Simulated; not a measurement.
# Fe3Ge (P6_3/mmc): from the first guess to the electronic structure, part 2 of 2

What volume does Fe3Ge (P6_3/mmc) take, and is it a metal or an insulator at this level? The pressure is brought towards zero step by step, and the electronic structure follows.

DFT PBE, scalar-relativistic, plane waves, PAW. The steps go on from the part before. Spin polarisation is switched off on purpose; where the compound carries moments, volume, stiffness and gap are then not the real material's.

**5. Bands and density of states at the final cell**

Contents of input.yaml:

```yaml
crystal:
  lattice:
    - [5.0704090014, 0.0, 0.0]
    - [-2.5352045007, 4.3911030028, 0.0]
    - [0.0, 0.0, 4.0156795861]
  atoms:
    - { symbol: Fe, position: [0.834292985, 0.66858597, 0.25] }
    - { symbol: Fe, position: [0.165707015, 0.834292985, 0.75] }
    - { symbol: Fe, position: [0.33141403, 0.165707015, 0.25] }
    - { symbol: Fe, position: [0.165707015, 0.33141403, 0.75] }
    - { symbol: Fe, position: [0.834292985, 0.165707015, 0.25] }
    - { symbol: Fe, position: [0.66858597, 0.834292985, 0.75] }
    - { symbol: Ge, position: [0.3333333333, 0.6666666667, 0.25] }
    - { symbol: Ge, position: [0.6666666667, 0.3333333333, 0.75] }
basis:
  ecutwfc: 420
  ecutrho_ratio: 4
kpoints:
  mp_grid: { grid: [8, 8, 8] }
  band_path:
    path:
      - [[0.0, 0.0, 0.0], [0.5, 0.0, 0.0], [0.33333333, 0.33333333, 0.0], [0.0, 0.0, 0.0], [0.0, 0.0, 0.5], [0.5, 0.0, 0.5], [0.33333333, 0.33333333, 0.5], [0.0, 0.0, 0.5]]
      - [[0.5, 0.0, 0.5], [0.5, 0.0, 0.0]]
      - [[0.33333333, 0.33333333, 0.5], [0.33333333, 0.33333333, 0.0]]
    npoints: 14
hamiltonian:
  xc: pbe
scf:
  occupations: { method: gaussian, width: 0.05 }
  n_extra_bands: 36
output:
  forces: true
  stress: true
  eigenvalues: true
  populations: true
  dos: { projected: true, de: 0.02, nscf_kmesh: { grid: [12, 12, 12] } }
  bader: true
```

The run is started by

```bash
> dft run input.yaml --threads 2 --pin off --max-ram 5120MiB --backend cpu --events-out ev --progress --plain --runs-dir out
```

The log of the run:

```text
Warning: RAYON_NUM_THREADS=2 ignored (pool sized by the plan → 2); use --threads N
scf.n_extra_bands = 36 over 62 filled bands (N_el = 124.0): the run solves 98 bands
Engine: dft, x86_64-unknown-linux-gnu
Pseudopotentials: kind: paw
Pseudopotential: Fe, paw, valence charge 16, recommended cutoff 420 eV (normal), Fe.paw
Pseudopotential: Ge, paw, valence charge 14, recommended cutoff 420 eV (normal), Ge.paw
Functional definition: PBE
  parameter kappa = 0.804
  parameter beta = 0.06672455060314922
  exchange = pbe_x(kappa = kappa, mu = beta*pi^2/3)
  correlation = pbe_c(beta = beta)
Crystal: 8 atoms, lattice volume = 89.408 Å³
Basis set: ecut = 420 eV, 1783 PW (Γ), exchange–correlation on 72×72×54 points (8 copies of the dense FFT grid, shifted against one another)
Bands: 98, of which v1, the nominal top of the filled ones, is band 62 counted from 1 (61 counted from 0)
Symmetry: 24 space group operations
Space group: P63/mmc (ITA 194), of the structure as read, at distance tolerance 4.5e-5 Å
k-points: 50 of 512
Non-local potential: Fe, projectors of the file, l = 0: 3, l = 1: 2, l = 2: 3, l = 3: 1
Non-local potential: Ge, projectors of the file, l = 0: 2, l = 1: 2, l = 2: 3, l = 3: 1
PAW form: soft (Blöchl's): semilocal exchange-correlation on the pseudo side does not see the compensation charge
PAW one-centre angular grid: Fe, 590 points (default); XC on 64 Gauss nodes
PAW one-centre angular grid: Ge, 590 points (default); XC on 64 Gauss nodes
Initial density: superposition of atomic densities (neutral atoms: chi_scale 0, normalization atom), corrected by the library's trained network
Initial wavefunctions: pseudopotential atomic-orbital guess
Functional: x = pbe(κ = 0.804, μ = 0.2195149727645171), c = pbe(β = 0.06672455060314922)
SCF iter   1: F=—  HF=-35471.782653 eV  |F-HF|=—  |Δ(HF+E_count)|=         —  Δρ=7.11e-3  dr2=9.37e-3  ethr=1.77e-3  ⟨swp⟩=5.3  Hψ=17893  notcnv=0  defer=532
preconditioner: auto → Kerker (q_TF=auto, 2.881 Å⁻¹)  [metal: Δε(μ)=0.008 eV  Ē_g=18.405 eV  σ=0.050 eV  W_gap=0.09  n_scr=32 (ndim 8)  ℏωp=34.2 eV  f_vac=0.000  D(μ)=27.33/eV (n_scr^D=632)]
SCF iter   2: F=—  HF=-35471.782102 eV  |F-HF|=—  |Δ(HF+E_count)|=   5.51e-4  Δρ=3.52e-3  dr2=2.94e-3  ethr=7.56e-6  ⟨swp⟩=2.0  Hψ=6531  notcnv=0  defer=849
SCF iter   3: F=—  HF=-35471.782435 eV  |F-HF|=—  |Δ(HF+E_count)|=   3.34e-4  Δρ=1.50e-3  dr2=6.05e-4  ethr=2.37e-6  ⟨swp⟩=1.0  Hψ=3604  notcnv=0  defer=849
SCF iter   4: F=—  HF=-35471.782530 eV  |F-HF|=—  |Δ(HF+E_count)|=   9.48e-5  Δρ=3.31e-4  dr2=5.12e-5  ethr=4.88e-7  ⟨swp⟩=2.1  Hψ=4360  notcnv=0  defer=849
SCF iter   5: F=—  HF=-35471.782539 eV  |F-HF|=—  |Δ(HF+E_count)|=   8.81e-6  Δρ=1.45e-4  dr2=8.55e-6  ethr=4.13e-8  ⟨swp⟩=2.2  Hψ=4447  notcnv=0  defer=849
SCF iter   6: F=—  HF=-35471.782538 eV  |F-HF|=—  |Δ(HF+E_count)|=   5.96e-7  Δρ=2.31e-5  dr2=3.33e-7  ethr=6.90e-9  ⟨swp⟩=2.0  Hψ=4536  notcnv=0  defer=849
SCF iter   7: F=-35471.782538 eV  HF=-35471.782538 eV  |F-HF|=1.92e-9  |Δ(HF+E_count)|=   6.79e-9  Δρ=8.86e-6  dr2=3.46e-8  ethr=8.06e-11  ⟨swp⟩=10.3  Hψ=26313  notcnv=0
SCF 1 converged in 7 iterations: F = -35471.782538 eV  dr2 = 3.46e-8
NSCF: frozen V_eff on 129 k-points
NSCF: frozen V_eff on 133 k-points
SCF converged after 7 iterations
Free energy (F): -35471.782538 eV
Harris-Foulkes:  -35471.782538 eV  (|F-HF|=1.92e-9)
Internal energy: -35471.748212 eV  (E = F + TS)
E sigma→0 (E₀):  -35471.765375 eV
Entropy (-TS):   -0.034327 eV (-4.291 meV/atom)
Fermi energy:    19.362058 eV
--- Per-component energies (eV) ---
  E_band       = -1197.614931
  E_kinetic    = 2357.578566
  E_local      = -15713.538179  (includes V_loc(G=0)·N_el)
  E_nonlocal   = 2138.403334
  E_hartree    = 6745.082993
  E_xc         = -867.490373
  E_vxc        = -1052.747420  (∫ρ·V_xc dr)
  E_paw        = -12234.793680  (= ΣΔE_a)
  E_vpaw       = -2417.497503  (= ΣTr[D̂ρ^β])
  E_aug_tail   = 0.005382  (compensation charges beyond the density's cutoff)
  E_ewald      = -17896.996255
  E_smearing   = -0.034327  (= −TS)
  E_closure    = 0.000000  (closes the sum)
  Σ components = -35471.782538   (vs F -35471.782538, Δ=0.00e0)
--- Forces (eV/Å), atoms counted from 1 ---
  atom   1  Fe     0.00000000     0.00000470     0.00000000
  atom   2  Fe    -0.00000407     0.00000235     0.00000000
  atom   3  Fe    -0.00000407    -0.00000235     0.00000000
  atom   4  Fe     0.00000000    -0.00000470     0.00000000
  atom   5  Fe     0.00000407    -0.00000235     0.00000000
  atom   6  Fe     0.00000407     0.00000235     0.00000000
  atom   7  Ge    -0.00000000    -0.00000000     0.00000000
  atom   8  Ge    -0.00000000     0.00000000     0.00000000
  max |Σ_I F_I| component: 5.67e-17 eV/Å
--- Stress (GPa, compression-positive) ---
       -0.000257       0.000000       0.000000
        0.000000      -0.000257       0.000000
        0.000000       0.000000       0.000828
  P = ⅓ Tr σ = 0.0001 GPa (0.001 kbar)
--- Band table (eV; the first three rows and the last of 50) ---
  k-point 0: bands = ["-67.5096", "-67.4569", "-67.4569", "-67.4454", "-67.4256", "-67.4256", "-33.7927", "-33.7210", "-33.6720", "-33.6720", "-33.6391", "-33.6105", "-33.6105", "-33.5851", "-33.5851", "-33.5133", "-33.5083", "-33.5083", "-33.4543", "-33.3928", "-33.3928", "-33.3899", "-33.3855", "-33.3855", "-5.1209", "-5.1192", "-5.1192", "-5.1186", "-5.1186", "-5.1127", "-5.1127", "-5.1099", "-5.0977", "-5.0977", "7.0330", "10.2721", "14.6302", "14.7341", "14.7341", "14.9978", "14.9978", "15.2917", "15.5976", "16.0898", "16.0898", "16.5162", "16.5162", "16.6282", "17.2368", "17.3546", "17.6150", "17.8479", "17.8479", "18.0054", "18.0054", "18.9509", "18.9509", "19.1017", "19.1017", "19.3416", "19.3416", "19.3754", "19.3754", "19.4829", "20.2108", "20.2357", "20.4225", "20.4381", "20.9180", "20.9180", "21.5228", "21.5228", "23.2710", "24.2397", "26.5234", "26.5558", "26.5558", "27.9776", "27.9776", "28.6935", "29.6341", "29.6341", "30.6322", "31.1959", "31.1959", "31.2916", "31.2916", "33.0455", "35.9359", "37.7376", "37.7376", "37.9449", "39.1966", "39.4149", "39.4149", "39.7882", "39.7882", "41.5571"]
  k-point 1: bands = ["-67.5072", "-67.4557", "-67.4557", "-67.4478", "-67.4268", "-67.4268", "-33.7851", "-33.7207", "-33.6889", "-33.6889", "-33.6371", "-33.6051", "-33.6051", "-33.5856", "-33.5856", "-33.5087", "-33.4957", "-33.4957", "-33.4646", "-33.3946", "-33.3932", "-33.3932", "-33.3856", "-33.3856", "-5.1217", "-5.1217", "-5.1197", "-5.1191", "-5.1191", "-5.1100", "-5.1100", "-5.1095", "-5.0980", "-5.0980", "7.1678", "10.2100", "14.6075", "14.7781", "14.7781", "14.9714", "15.1215", "15.1215", "15.4723", "16.1516", "16.1516", "16.4596", "16.4596", "16.6923", "17.2432", "17.5743", "17.6982", "17.9296", "17.9296", "17.9403", "17.9403", "18.9413", "18.9413", "18.9833", "18.9833", "19.3293", "19.3463", "19.3463", "19.3685", "19.3685", "20.1768", "20.1946", "20.3296", "20.4318", "20.7950", "20.7950", "21.4602", "21.4602", "23.5000", "23.8569", "26.3911", "26.3911", "27.3668", "27.3668", "27.6910", "27.7945", "29.5076", "29.5076", "31.8100", "32.0888", "32.0888", "32.1992", "32.1992", "33.3243", "35.9448", "37.1884", "37.1884", "37.8426", "39.0722", "39.4154", "39.4154", "39.5695", "39.5695", "41.2739"]
  k-point 2: bands = ["-67.5002", "-67.4548", "-67.4523", "-67.4523", "-67.4302", "-67.4302", "-33.7656", "-33.7202", "-33.7089", "-33.7089", "-33.6427", "-33.6427", "-33.6294", "-33.5435", "-33.5435", "-33.4953", "-33.4935", "-33.4785", "-33.4785", "-33.4080", "-33.3940", "-33.3940", "-33.3865", "-33.3865", "-5.1247", "-5.1247", "-5.1206", "-5.1206", "-5.1166", "-5.1087", "-5.1060", "-5.1060", "-5.0989", "-5.0989", "7.5590", "9.9880", "14.2413", "14.4097", "14.9125", "14.9125", "15.4419", "15.4419", "15.6019", "16.3232", "16.3232", "16.3250", "16.3250", "16.7705", "17.1187", "17.7412", "17.7412", "17.9418", "18.1196", "18.1196", "18.2366", "18.8030", "18.8030", "18.8620", "18.8620", "18.8779", "19.3072", "19.3072", "19.3574", "19.3574", "19.8652", "20.0579", "20.3006", "20.4139", "20.5194", "20.5194", "21.2257", "21.2257", "22.7206", "24.6133", "25.9933", "25.9933", "26.4787", "26.4787", "27.3531", "29.7928", "29.9125", "29.9125", "33.6273", "33.6334", "33.6334", "34.0053", "34.0053", "34.1127", "35.8445", "35.9723", "35.9723", "37.6111", "38.1807", "38.7131", "38.7131", "39.6195", "40.0489", "40.0489"]
  k-point 49: bands = ["-67.4621", "-67.4621", "-67.4567", "-67.4567", "-67.4412", "-67.4412", "-33.7015", "-33.7015", "-33.6814", "-33.6814", "-33.6623", "-33.6623", "-33.5374", "-33.5374", "-33.5278", "-33.5278", "-33.4830", "-33.4830", "-33.4696", "-33.4696", "-33.4355", "-33.4355", "-33.4154", "-33.4154", "-5.1175", "-5.1175", "-5.1118", "-5.1118", "-5.1108", "-5.1108", "-5.1059", "-5.1059", "-5.1034", "-5.1034", "9.6305", "9.6305", "12.7844", "12.7844", "14.1847", "14.1847", "15.7536", "15.7536", "15.9562", "15.9562", "16.7971", "16.7971", "16.8531", "16.8531", "17.1444", "17.1444", "17.7405", "17.7405", "17.9238", "17.9238", "18.2219", "18.2219", "18.7323", "18.7323", "18.8440", "18.8440", "19.2305", "19.2305", "19.4261", "19.4261", "19.7437", "19.7437", "20.0441", "20.0441", "20.1257", "20.1257", "22.5097", "22.5097", "24.8319", "24.8319", "25.1927", "25.1927", "28.8482", "28.8482", "29.6695", "29.6695", "31.7046", "31.7046", "31.9934", "31.9934", "32.7623", "32.7623", "33.3868", "33.3868", "33.5579", "33.5579", "34.3786", "34.3786", "37.0539", "37.0539", "39.3224", "39.3224", "41.1324", "41.1324"]
--- Löwdin populations: 8 sites ---
  site symbol       q [e]
     0     Fe     15.6829
     1     Fe     15.6829
     2     Fe     15.6829
     3     Fe     15.6829
     4     Fe     15.6829
     5     Fe     15.6829
     6     Ge     14.4707
     7     Ge     14.4707
  spilling = 0.007753 (of n_electrons = 124.000000)
--- Bader charges: 8 sites ---
  site symbol  charge [e]  shift [e]
     0     Fe      0.0290     0.0001
     1     Fe      0.0290     0.0001
     2     Fe      0.0290     0.0001
     3     Fe      0.0290     0.0001
     4     Fe      0.0290     0.0001
     5     Fe      0.0290     0.0001
     6     Ge     -0.0869     0.0004
     7     Ge     -0.0870     0.0004
  estimated error of the sums over rays = 3.8e-4 e
```

It took 59 s on 2 threads of Intel Xeon 6975P-C (Granite Rapids), shared host; peak memory 0.96 GiB.

This gives: volume 11.176 Å³/atom, pressure 0.00 GPa, metallic.

Levels next to the Fermi level at the named points, in eV from the Fermi level:

| point | filled | empty |
| --- | --- | --- |
| Γ | -0.26 -0.02 -0.02 | 0.01 0.01 0.12 |
| M | -0.22 -0.20 0.00 | 0.09 0.11 0.84 |
| K | -0.02 -0.01 -0.01 | 0.29 0.29 0.90 |
| A | -0.68 -0.55 -0.55 | 0.09 0.09 0.09 |
| L | -0.60 -0.33 -0.33 | 0.12 0.12 0.41 |
| H | -0.55 -0.10 -0.10 | 0.05 0.05 0.37 |

Bands that cross the Fermi level on the path (counted from 0), with the number of crossings: 60: 3, 61: 10, 62: 12, 63: 9.

Counts of states by energy window, in eV from the Fermi level:

```
from  to  total  Fe 3d  Ge 4p  Fe 4s
  -7  -6   1.83   0.32   0.82   0.55
  -6  -5   2.70   0.86   1.16   0.50
  -5  -4   3.60   1.77   1.26   0.43
  -4  -3   7.99   5.78   1.37   0.67
  -3  -2  10.29   9.25   0.41   0.28
  -2  -1  10.97  10.06   0.51   0.11
  -1   0  13.47  12.81   0.15   0.16
   0   1  12.12  11.35   0.23   0.25
   1   2   4.62   3.42   0.74   0.18
   2   3   3.07   1.47   0.99   0.23
   3   4   1.49   0.47   0.57   0.17
   4   5   2.49   0.49   0.61   0.68
   5   6   1.64   0.23   0.43   0.47
```

The projection uses the shells of the potentials' files: it has no valence p orbitals on Fe, so such weight is missing from the shares.

**6. What came out**

What follows sums up all 2 parts. Changes of volume or cell count from the first structure of part 1.

| quantity | value |
| --- | --- |
| space group | P6_3/mmc (No. 194) |
| conventional cell | a = 5.070 Å, b = 5.070 Å, c = 4.016 Å, α = 90.00°, β = 90.00°, γ = 120.00° |
| volume | 11.176 Å³/atom |
| pressure | 0.00 GPa |
| gap | none (metal) |
| states at the Fermi level | about 15 (mean within 0.5 eV; 31 at the level itself) per eV per cell |
| Bader charges | Fe +0.03; Ge -0.09 e |

What this shows: Over the 2 runs shown the cell moved from 12.21 to 11.18 Å³/atom, a change of -8.5 %, where the pressure is zero within 0.01 GPa. There is no gap at this level of theory; the largest share of the states at the Fermi level is Fe 3d (96 % of the projected weight). The Bader charges are near zero. Spin polarisation wasn't allowed in this run.
